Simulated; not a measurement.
# SrCo2As2: a scan of the volume, part 3 of 4

Aim, for SrCo2As2: follow energy and moments against volume.

DFT PBE, scalar-relativistic, plane waves, PAW. The steps go on from the part before.

### 7 V/V0 = 1, start: ferromagnetic

input.yaml reads:

```yaml
crystal:
  lattice:
    - [-1.9907572976, 1.9907572976, 5.7243631815]
    - [1.9907572976, -1.9907572976, 5.7243631815]
    - [1.9907572976, 1.9907572976, -5.7243631815]
  atoms:
    - { symbol: Sr, position: [0.0, 0.0, 0.0] }
    - { symbol: Co, position: [0.75, 0.25, 0.5], spin: 3.0 }
    - { symbol: Co, position: [0.25, 0.75, 0.5], spin: 3.0 }
    - { symbol: As, position: [0.35135471, 0.35135471, 0.0] }
    - { symbol: As, position: [0.64864529, 0.64864529, 0.0] }
basis:
  ecutwfc: 420
kpoints:
  mp_grid: { grid: [12, 12, 12] }
hamiltonian:
  xc: pbe
scf:
  occupations: { method: gaussian, width: 0.1 }
  lower_state_search: "off"
output:
  forces: true
  stress: true
  eigenvalues: true
  populations: true
  write_density: true
  write_potential: true
  elf: true
  volumetric_format: npy
magnetization:
  spin_polarized: true
```

The run is started by

```sh
dft run input.yaml --threads 1 --pin off --max-ram 2560MiB --backend cpu --events-out ev --progress --plain --runs-dir out
```

What it wrote:

```text
Warning: RAYON_NUM_THREADS=1 ignored (pool sized by the plan → 1); use --threads N
Engine: dft, aarch64-unknown-linux-gnu
Pseudopotentials: kind: paw
Pseudopotential: Sr, paw, valence charge 10, recommended cutoff 420 eV (normal), Sr.paw
Pseudopotential: Co, paw, valence charge 17, recommended cutoff 420 eV (normal), Co.paw
Pseudopotential: As, paw, valence charge 15, recommended cutoff 420 eV (normal), As.paw
Functional definition: PBE
  parameter kappa = 0.804
  parameter beta = 0.06672455060314922
  exchange = pbe_x(kappa = kappa, mu = beta*pi^2/3)
  correlation = pbe_c(beta = beta)
Crystal: 5 atoms, lattice volume = 90.745 Å³
Basis set: ecut = 420 eV, 1807 PW (Γ), exchange–correlation on 90×90×90 points (8 copies of the dense FFT grid, shifted against one another)
Bands: 48, of which v1, the nominal top of the filled ones, is band 37 counted from 1 (36 counted from 0)
Symmetry: 16 space group operations
Space group: I4/mmm (ITA 139), of the structure as read, at distance tolerance 4.5e-5 Å
Magnetic group: BNS 139.531 (UNI 1191), of the structure as read, at distance tolerance 4.5e-5 Å
k-points: 163 of 1728
Non-local potential: Sr, projectors of the file, l = 0: 3, l = 1: 2, l = 2: 2
Non-local potential: Co, projectors of the file, l = 0: 3, l = 1: 2, l = 2: 3, l = 3: 1
Non-local potential: As, projectors of the file, l = 0: 2, l = 1: 2, l = 2: 3, l = 3: 1
PAW form: soft (Blöchl's): semilocal exchange-correlation on the pseudo side does not see the compensation charge
PAW one-centre angular grid: Sr, 110 points (default); XC on 64 Gauss nodes
PAW one-centre angular grid: Co, 590 points (default); XC on 64 Gauss nodes
PAW one-centre angular grid: As, 590 points (default); XC on 64 Gauss nodes
Initial density: superposition of atomic densities (chi_scale 0.1, normalization cell, long waves kept (reshape's long-wave potential 0.01 eV rms))
Starting moments: Σ|m| = 6 μB on 2 of 5 sites
Initial wavefunctions: pseudopotential atomic-orbital guess
Functional: x = pbe(κ = 0.804, μ = 0.2195149727645171), c = pbe(β = 0.06672455060314922)
SCF iter   1: F=—  HF=-23510.866270 eV  |F-HF|=—  |Δ(HF+E_count)|=         —  Δρ=1.01e-1 (↑1.01e-1 ↓4.35e-2)  dr2=3.30e0  dr2_m=4.03e0  M=3.499 μB ∫|m|=3.880 μB  β_m=0.30  ethr=3.10e-3  ⟨swp⟩=7.7  Hψ=68726  notcnv=0
preconditioner: auto → Kerker (q_TF=auto, 2.637 Å⁻¹)  [metal: Δε(μ)=0.003 eV  Ē_g=10.093 eV  σ=0.100 eV  W_gap=0.01  n_scr=32 (ndim 8)  ℏωp=23.4 eV  f_vac=0.000  D(μ)=5.41/eV (n_scr^D=52)]
spin=Collinear: Kerker preconditioning applied to the charge; magnetization (m = ρ↑ − ρ↓) channel mixes plain (no charge-response kernel on spin).
SCF iter   2: F=—  HF=-23510.604594 eV  |F-HF|=—  |Δ(HF+E_count)|=   2.62e-1  Δρ=1.04e-1 (↑7.95e-2 ↓1.04e-1)  dr2=1.13e0  dr2_m=6.85e0  M=2.841 μB ∫|m|=3.285 μB  β_m=0.30  ethr=3.10e-3  ⟨swp⟩=2.0  Hψ=23179  notcnv=0  defer=1234
Mixer restart at iter 2: flushing history
spin-set hold released at iteration 2 (the charge has settled, or the pull on large starting moments outlasts its swing): the magnetisation degrees of freedom join the quasi-Newton model from the next iteration; the mixer history was flushed
SCF iter   3: F=—  HF=-23510.946864 eV  |F-HF|=—  |Δ(HF+E_count)|=   3.42e-1  Δρ=7.36e-2 (↑7.36e-2 ↓6.72e-2)  dr2=3.78e-1  dr2_m=4.04e0  M=2.708 μB ∫|m|=3.146 μB  β_m=0.65  ethr=1.53e-3  ⟨swp⟩=2.0  Hψ=19714  notcnv=0  defer=1245
SCF iter   4: F=—  HF=-23513.502465 eV  |F-HF|=—  |Δ(HF+E_count)|=    2.56e0  Δρ=1.30e-1 (↑3.67e-2 ↓1.30e-1)  dr2=1.83e1  dr2_m=1.91e0  M=1.449 μB ∫|m|=1.679 μB  β_m=0.20  ethr=5.11e-4  ⟨swp⟩=3.5  Hψ=34991  notcnv=0  defer=1317  recentre
SCF iter   5: F=—  HF=-23511.449022 eV  |F-HF|=—  |Δ(HF+E_count)|=    2.05e0  Δρ=5.03e-2 (↑5.03e-2 ↓4.39e-2)  dr2=1.34e-1  dr2_m=1.81e0  M=2.096 μB ∫|m|=2.493 μB  β_m=0.47  ethr=5.11e-4  ⟨swp⟩=3.1  Hψ=35579  notcnv=0  defer=1199
SCF iter   6: F=—  HF=-23511.808126 eV  |F-HF|=—  |Δ(HF+E_count)|=   3.59e-1  Δρ=8.36e-3 (↑8.36e-3 ↓7.67e-3)  dr2=1.59e-1  dr2_m=5.76e-3  M=1.108 μB ∫|m|=1.291 μB  β_m=0.73  ethr=1.81e-4  ⟨swp⟩=3.1  Hψ=34945  notcnv=0  defer=1384
SCF iter   7: F=—  HF=-23511.807328 eV  |F-HF|=—  |Δ(HF+E_count)|=   7.97e-4  Δρ=3.87e-3 (↑2.44e-3 ↓3.87e-3)  dr2=2.40e-2  dr2_m=1.40e-3  M=1.106 μB ∫|m|=1.236 μB  β_m=0.86  ethr=1.81e-4  ⟨swp⟩=2.0  Hψ=19187  notcnv=0  defer=1384
SCF iter   8: F=—  HF=-23511.807214 eV  |F-HF|=—  |Δ(HF+E_count)|=   1.15e-4  Δρ=7.16e-4 (↑7.16e-4 ↓5.71e-4)  dr2=1.44e-3  dr2_m=1.18e-5  M=1.134 μB ∫|m|=1.248 μB  β_m=0.76  ethr=3.25e-5  ⟨swp⟩=2.5  Hψ=24576  notcnv=0  defer=1384
SCF iter   9: F=—  HF=-23511.806663 eV  |F-HF|=—  |Δ(HF+E_count)|=   5.50e-4  Δρ=3.96e-4 (↑3.96e-4 ↓3.95e-4)  dr2=8.74e-4  dr2_m=3.50e-6  M=1.134 μB ∫|m|=1.244 μB  β_m=0.80  ethr=1.95e-6  ⟨swp⟩=2.0  Hψ=23678  notcnv=0  defer=1384
SCF iter  10: F=—  HF=-23511.806704 eV  |F-HF|=—  |Δ(HF+E_count)|=   4.09e-5  Δρ=6.09e-4 (↑6.05e-4 ↓6.09e-4)  dr2=1.37e-3  dr2_m=9.32e-7  M=1.133 μB ∫|m|=1.243 μB  β_m=0.86  ethr=1.18e-6  ⟨swp⟩=1.2  Hψ=14529  notcnv=0  defer=1384
SCF iter  11: F=—  HF=-23511.806588 eV  |F-HF|=—  |Δ(HF+E_count)|=   1.17e-4  Δρ=2.31e-4 (↑6.42e-5 ↓2.31e-4)  dr2=5.32e-5  dr2_m=1.64e-5  M=1.135 μB ∫|m|=1.247 μB  β_m=0.77  ethr=1.18e-6  ⟨swp⟩=1.6  Hψ=15351  notcnv=0  defer=1384
SCF iter  12: F=—  HF=-23511.806496 eV  |F-HF|=—  |Δ(HF+E_count)|=   9.18e-5  Δρ=8.74e-5 (↑8.74e-5 ↓7.75e-5)  dr2=1.85e-5  dr2_m=6.49e-8  M=1.132 μB ∫|m|=1.243 μB  β_m=0.88  ethr=7.19e-8  ⟨swp⟩=1.9  Hψ=18110  notcnv=0  defer=1384
SCF iter  13: F=—  HF=-23511.806494 eV  |F-HF|=—  |Δ(HF+E_count)|=   1.40e-6  Δρ=1.45e-5 (↑1.10e-5 ↓1.45e-5)  dr2=4.89e-7  dr2_m=8.71e-9  M=1.132 μB ∫|m|=1.243 μB  β_m=0.94  ethr=2.50e-8  ⟨swp⟩=1.8  Hψ=15264  notcnv=0  defer=1384
SCF iter  14: F=—  HF=-23511.806494 eV  |F-HF|=—  |Δ(HF+E_count)|=   4.68e-8  Δρ=6.55e-6 (↑6.22e-6 ↓6.55e-6)  dr2=1.05e-7  dr2_m=5.35e-10  M=1.132 μB ∫|m|=1.243 μB  β_m=0.88  ethr=6.60e-10  ⟨swp⟩=2.0  Hψ=17238  notcnv=0  defer=1384
SCF iter  15: F=-23511.806494 eV  HF=-23511.806494 eV  |F-HF|=6.37e-10  |Δ(HF+E_count)|=   1.58e-8  Δρ=1.18e-6 (↑9.15e-7 ↓1.18e-6)  dr2=5.39e-9  dr2_m=2.09e-10  M=1.132 μB ∫|m|=1.243 μB  ethr=1.35e-10  ⟨swp⟩=15.1  Hψ=108125  notcnv=0
SCF 1 converged in 15 iterations: F = -23511.806494 eV  dr2 = 5.39e-9
SCF converged after 15 iterations
Magnetization: 1.1319 μB (37.5660 up, 36.4340 down)
Absolute magnetization: 1.2441 μB (∫|ρ↑−ρ↓|, with the PAW one-centre terms)
Spin contamination: 0.0305 ħ² per cell (⟨S²⟩ above its minimum at these occupations)
Per-site moments (μB) at R_I (Å): [(0.011691568026622226, 1.3570152833798828), (0.5533624748763534, 0.9505061442373718), (0.5533624748763531, 0.9505061442373718), (0.00023069686248420785, 0.9505061442373719), (0.00023069686248400312, 0.9505061442373718)]
Free energy (F): -23511.806494 eV
Harris-Foulkes:  -23511.806494 eV  (|F-HF|=6.37e-10)
Internal energy: -23511.791814 eV  (E = F + TS)
E sigma→0 (E₀):  -23511.799154 eV
Entropy (-TS):   -0.014680 eV (-2.936 meV/atom)
Fermi energy:    13.023924 eV
--- Per-component energies (eV) ---
  E_band       = -1116.140117
  E_kinetic    = 1366.647157
  E_local      = -13061.033000  (includes V_loc(G=0)·N_el)
  E_nonlocal   = -219.640175
  E_hartree    = 6050.771090
  E_xc         = -651.755879
  E_vxc        = -733.872950  (∫ρ·V_xc dr)
  E_paw        = -9404.377349  (= ΣΔE_a)
  E_vpaw       = -569.782782  (= ΣTr[D̂ρ^β])
  E_aug_tail   = 0.000225  (compensation charges beyond the density's cutoff)
  E_ewald      = -7592.403884
  E_smearing   = -0.014680  (= −TS)
  E_closure    = -0.000000  (closes the sum)
  Σ components = -23511.806494   (vs F -23511.806494, Δ=0.00e0)
--- Forces (eV/Å), atoms counted from 1 ---
  atom   1  Sr     0.00000000     0.00000000    -0.00000000
  atom   2  Co     0.00000000     0.00000000     0.00000000
  atom   3  Co     0.00000000     0.00000000     0.00000000
  atom   4  As     0.00000000    -0.00000000     0.55014155
  atom   5  As     0.00000000    -0.00000000    -0.55014155
  max |Σ_I F_I| component: 2.60e-18 eV/Å
--- Stress (GPa, compression-positive) ---
        2.051564       0.000000       0.000000
        0.000000       2.051564       0.000000
        0.000000       0.000000       2.336589
  P = ⅓ Tr σ = 2.1466 GPa (21.466 kbar)
--- Band table (eV; the first three rows and the last of 326) ---
  k-point 0 ↑: bands = ["-82.1029", "-82.0954", "-45.5549", "-45.5549", "-45.5112", "-45.5112", "-45.1889", "-45.1796", "-22.6609", "-22.6609", "-22.6601", "-22.6601", "-22.6554", "-22.6519", "-22.6454", "-22.6432", "-22.6295", "-22.6268", "-22.4863", "-4.5454", "-4.4851", "-4.4851", "0.0720", "2.1794", "7.3670", "9.1366", "9.2761", "9.2761", "9.7840", "9.7840", "9.7997", "11.5047", "11.7074", "11.8828", "12.1339", "12.1339", "12.1592", "13.7683", "14.9816", "14.9816", "15.6370", "16.3564", "16.9114", "17.3754", "17.9586", "17.9818", "18.6254", "18.6254"]
  k-point 1 ↑: bands = ["-82.1026", "-82.0956", "-45.5553", "-45.5517", "-45.5145", "-45.5110", "-45.1885", "-45.1799", "-22.6611", "-22.6610", "-22.6608", "-22.6602", "-22.6553", "-22.6518", "-22.6452", "-22.6431", "-22.6295", "-22.6269", "-22.4839", "-4.5379", "-4.5090", "-4.4996", "0.1796", "2.1622", "7.4809", "9.0663", "9.1884", "9.2955", "9.5063", "9.8120", "9.8827", "11.4844", "11.7172", "11.8175", "11.8685", "12.0439", "12.3951", "13.5484", "14.3215", "15.3808", "16.1253", "16.2644", "17.3971", "17.4555", "17.9825", "18.2036", "18.5647", "18.9626"]
  k-point 2 ↑: bands = ["-82.1019", "-82.0962", "-45.5563", "-45.5430", "-45.5235", "-45.5102", "-45.1876", "-45.1807", "-22.6629", "-22.6616", "-22.6607", "-22.6604", "-22.6553", "-22.6516", "-22.6445", "-22.6429", "-22.6297", "-22.6272", "-22.4775", "-4.5663", "-4.5391", "-4.5184", "0.4741", "2.1244", "7.7122", "8.6925", "8.8591", "9.3401", "9.3501", "9.8570", "10.0350", "11.3979", "11.6630", "11.6884", "11.6957", "11.8236", "12.5241", "13.2027", "13.6689", "15.7260", "16.1852", "16.6486", "17.2915", "17.9897", "18.3487", "18.3769", "18.7045", "19.4538"]
  k-point 162 ↓: bands = ["-81.4433", "-81.4357", "-44.8412", "-44.8412", "-44.7964", "-44.7964", "-44.6876", "-44.6781", "-22.6623", "-22.6623", "-22.6591", "-22.6591", "-22.6576", "-22.6523", "-22.6435", "-22.6410", "-22.6287", "-22.6262", "-22.4797", "-4.5819", "-4.4739", "-4.4739", "0.5609", "1.5364", "7.9858", "9.3531", "9.4235", "9.4235", "9.8731", "9.8731", "10.6433", "11.6616", "12.2144", "12.6110", "12.6110", "12.8879", "13.2565", "13.3060", "14.4872", "15.4213", "15.4213", "15.7831", "17.9572", "18.1887", "18.4351", "18.4703", "18.4703", "18.6546"]
--- Löwdin populations: 5 sites ---
  site symbol       q [e]    m [muB]
     0     Sr      8.4154     0.0034
     1     Co     16.6427     0.5466
     2     Co     16.6427     0.5466
     3     As     15.7177     0.0291
     4     As     15.7177     0.0291
  spilling = 0.011673 (of n_electrons = 74.000000)
```

Run time: 2.1 min. Hardware: 1 thread of Arm Neoverse V2, shared host; peak memory 1.1 GiB.

By site:

| atom | moment in the atom's sphere (μB) | Löwdin electrons |
| --- | --- | --- |
| Sr1 | 0.01 | 8.42 |
| Co2 | 0.55 | 16.64 |
| Co3 | 0.55 | 16.64 |
| As4 | 0.00 | 15.72 |
| As5 | 0.00 | 15.72 |

The Löwdin counts miss 0.86 of the 74 electrons, which the atomic orbitals do not span, so they are no charges.

Axes a, b and c in the maps are those of this run's conventional cell (a, b, c = 3.982, 3.982, 11.449 Å).

Density in a lattice plane of the grid's cell (edges 3.98 and 11.45 Å, at 0.000 of the third edge), which holds Sr and Co and As.

Values in e/Å³, 12 rows by 6 columns:
```
 0.73  0.28  0.08  0.08  0.08  0.28
 0.06  0.09  0.23  0.54  0.23  0.09
 0.31  0.31  2.75 51.91  2.75  0.31
24.31  1.97  0.41  0.54  0.41  1.97
 1.35  0.48  0.14  0.08  0.14  0.48
 0.13  0.10  0.05  0.04  0.05  0.10
 1.35  0.48  0.14  0.08  0.14  0.48
24.31  1.97  0.41  0.54  0.41  1.97
 0.31  0.31  2.75 51.91  2.75  0.31
 0.06  0.09  0.23  0.54  0.23  0.09
 0.73  0.28  0.08  0.08  0.08  0.28
 1.05  2.05  0.13  0.04  0.13  2.05
```
Columns run along the first of these edges and rows up along the second, over one cell in 6 and 12 even steps from the bottom left corner. Atoms in the plane (fractional): Sr at (0.00, 0.00), Co at (0.50, 0.75), Co at (0.50, 0.25), As at (0.00, 0.35), As at (0.00, 0.65).

ELF in the same plane.

Ten even steps from '0' (0.00) to '9' (0.98):
```
88401048
42012102
00121210
22124212
44169614
35424245
23631363
46642466
66521256
22100012
66521256
46642466
23631363
35424245
44169614
22124212
00121210
42012102
88401048
07700077
```
Columns run along the first of these edges and rows up along the second, over one cell in 8 and 20 even steps from the bottom left corner. Atoms in the plane (fractional): Sr at (0.00, 0.00), Co at (0.50, 0.75), Co at (0.50, 0.25), As at (0.00, 0.35), As at (0.00, 0.65).

Both are smooth fields of the valence electrons: close to the nuclei they are not physical.

Spin density (up less down) in a lattice plane of the grid's cell (edges 3.98 and 11.45 Å, at 0.000 of the third edge), which holds Sr and Co and As.

Ten even steps from ' ' (0.00 e/Å³) to '@' (2.11 e/Å³):
```
                
                
                
                
      ..@@..    
                
                
                
                
                
                
                
                
                
      ..@@..    
                
                
                
                
                
```
Columns run along the first of these edges and rows up along the second, over one cell in 8 and 20 even steps from the bottom left corner. Atoms in the plane (fractional): Sr at (0.00, 0.00), Co at (0.50, 0.75), Co at (0.50, 0.25), As at (0.00, 0.35), As at (0.00, 0.65).

The highest ELF values outside the cores: 0.70 beside As, off the lines to its neighbours, 1.0 Å from As; 0.70 on the As–Sr line, 1.1 Å from As.

Result: -4702.3598 eV/atom at zero smearing, pressure 2.15 GPa, largest force 0.550 eV/Å and no gap on the mesh. Site moments in spheres: Co +0.55 (×2) μB; cell moment 1.13 μB.

### 8 V/V0 = 1.04, start: ferromagnetic

input.yaml, as its differences from that of step 7:

```diff
@@ -2,5 +2,5 @@
   lattice:
-    - [-1.9907572976, 1.9907572976, 5.7243631815]
-    - [1.9907572976, -1.9907572976, 5.7243631815]
-    - [1.9907572976, 1.9907572976, -5.7243631815]
+    - [-2.0169544768, 2.0169544768, 5.7996923882]
+    - [2.0169544768, -2.0169544768, 5.7996923882]
+    - [2.0169544768, 2.0169544768, -5.7996923882]
   atoms:
@@ -25,6 +25,2 @@
   populations: true
-  write_density: true
-  write_potential: true
-  elf: true
-  volumetric_format: npy
 magnetization:
```

The run is started by

```sh
dft run input.yaml --threads 1 --pin off --max-ram 2560MiB --backend cpu --events-out ev --progress --plain --runs-dir out
```

What it wrote:

```text
[... 49 lines left out ...]
SCF 1 converged in 15 iterations: F = -23511.809982 eV  dr2 = 1.16e-8
SCF converged after 15 iterations
Magnetization: 1.1801 μB (37.5901 up, 36.4099 down)
Absolute magnetization: 1.3034 μB (∫|ρ↑−ρ↓|, with the PAW one-centre terms)
Spin contamination: 0.0327 ħ² per cell (⟨S²⟩ above its minimum at these occupations)
Per-site moments (μB) at R_I (Å): [(0.011287550743621923, 1.3748727954892923), (0.5817133689116327, 0.9630142384267661), (0.5817133689116329, 0.9630142384267661), (-0.0010584598401846541, 0.9630142384267664), (-0.0010584598401848582, 0.9630142384267661)]
Free energy (F): -23511.809982 eV
Harris-Foulkes:  -23511.809982 eV  (|F-HF|=2.43e-9)
Internal energy: -23511.794781 eV  (E = F + TS)
E sigma→0 (E₀):  -23511.802381 eV
Entropy (-TS):   -0.015201 eV (-3.040 meV/atom)
Fermi energy:    12.405021 eV
--- Per-component energies (eV) ---
  E_band       = -1157.511762
  E_kinetic    = 1362.421931
  E_local      = -13213.912331  (includes V_loc(G=0)·N_el)
  E_nonlocal   = -219.520140
  E_hartree    = 6107.155883
  E_xc         = -650.037857
  E_vxc        = -731.542972  (∫ρ·V_xc dr)
  E_paw        = -9404.112412  (= ΣΔE_a)
  E_vpaw       = -569.279444  (= ΣTr[D̂ρ^β])
  E_aug_tail   = 0.000219  (compensation charges beyond the density's cutoff)
  E_ewald      = -7493.790074
  E_smearing   = -0.015201  (= −TS)
  E_closure    = -0.000000  (closes the sum)
  Σ components = -23511.809982   (vs F -23511.809982, Δ=0.00e0)
--- Forces (eV/Å), atoms counted from 1 ---
  atom   1  Sr     0.00000000     0.00000000    -0.00000000
  atom   2  Co     0.00000000     0.00000000     0.00000000
  atom   3  Co    -0.00000000     0.00000000    -0.00000000
  atom   4  As     0.00000000     0.00000000     0.16348353
  atom   5  As    -0.00000000    -0.00000000    -0.16348353
  max |Σ_I F_I| component: 2.78e-17 eV/Å
--- Stress (GPa, compression-positive) ---
       -2.007285      -0.000000      -0.000000
       -0.000000      -2.007285      -0.000000
       -0.000000      -0.000000      -1.074835
  P = ⅓ Tr σ = -1.6965 GPa (-16.965 kbar)
--- Band table (eV; the first three rows and the last of 326) ---
  k-point 0 ↑: bands = ["-82.6731", "-82.6670", "-46.1193", "-46.1193", "-46.0822", "-46.0822", "-45.7543", "-45.7465", "-23.2421", "-23.2421", "-23.2414", "-23.2414", "-23.2378", "-23.2342", "-23.2272", "-23.2254", "-23.2162", "-23.2130", "-23.2107", "-5.2451", "-5.2093", "-5.2093", "-0.3157", "1.6642", "6.9451", "8.6733", "8.8077", "8.8077", "9.2716", "9.2716", "9.3291", "10.9529", "11.1474", "11.3063", "11.5387", "11.5626", "11.5626", "13.2113", "14.2599", "14.2599", "14.7578", "15.5433", "16.1542", "16.6035", "17.1927", "17.2505", "17.8667", "17.8667"]
  k-point 1 ↑: bands = ["-82.6729", "-82.6672", "-46.1196", "-46.1166", "-46.0850", "-46.0819", "-45.7540", "-45.7468", "-23.2443", "-23.2423", "-23.2421", "-23.2414", "-23.2374", "-23.2342", "-23.2270", "-23.2253", "-23.2144", "-23.2110", "-23.2108", "-5.2390", "-5.2289", "-5.2218", "-0.2158", "1.6495", "7.0526", "8.6017", "8.7213", "8.8239", "9.0031", "9.2980", "9.4074", "10.9341", "11.1558", "11.2451", "11.2898", "11.4753", "11.7808", "12.9651", "13.6017", "14.6755", "15.3396", "15.4247", "16.6285", "16.6788", "17.2066", "17.4452", "17.8071", "18.1736"]
  k-point 2 ↑: bands = ["-82.6723", "-82.6678", "-46.1205", "-46.1092", "-46.0926", "-46.0813", "-45.7532", "-45.7475", "-23.2484", "-23.2427", "-23.2419", "-23.2416", "-23.2371", "-23.2340", "-23.2265", "-23.2251", "-23.2162", "-23.2110", "-23.2017", "-5.2768", "-5.2559", "-5.2229", "0.0585", "1.6170", "7.2692", "8.2343", "8.3776", "8.8608", "8.8696", "9.3437", "9.5522", "10.8516", "11.1007", "11.1224", "11.1339", "11.2621", "11.8978", "12.5999", "12.9951", "14.9723", "15.4750", "15.8609", "16.5305", "17.1846", "17.5757", "17.6127", "17.9099", "18.6509"]
  k-point 162 ↓: bands = ["-81.9829", "-81.9767", "-45.3739", "-45.3739", "-45.3357", "-45.3357", "-45.2259", "-45.2179", "-23.2436", "-23.2436", "-23.2409", "-23.2409", "-23.2405", "-23.2350", "-23.2255", "-23.2234", "-23.2124", "-23.2103", "-23.2097", "-5.2721", "-5.1984", "-5.1984", "0.1270", "1.0668", "7.5719", "8.8633", "8.9745", "8.9745", "9.3517", "9.3517", "10.2076", "11.1550", "11.6586", "12.0460", "12.0460", "12.3303", "12.6386", "12.6726", "13.8739", "14.7113", "14.7113", "15.0004", "17.2325", "17.5221", "17.5905", "17.6975", "17.6975", "17.7355"]
--- Löwdin populations: 5 sites ---
  site symbol       q [e]    m [muB]
     0     Sr      8.4209     0.0038
     1     Co     16.6313     0.5748
     2     Co     16.6313     0.5748
     3     As     15.7354     0.0261
     4     As     15.7354     0.0261
  spilling = 0.011427 (of n_electrons = 74.000000)
```

It took 2 min on 1 thread of Arm Neoverse V2, shared host; peak memory 1.1 GiB.

This run gives -4702.3605 eV/atom at zero smearing, pressure -1.70 GPa, largest force 0.163 eV/Å and no gap on the mesh. Site moments in spheres: Co +0.58 (×2) μB; cell moment 1.18 μB.

(Continued in part 4 of 4.)
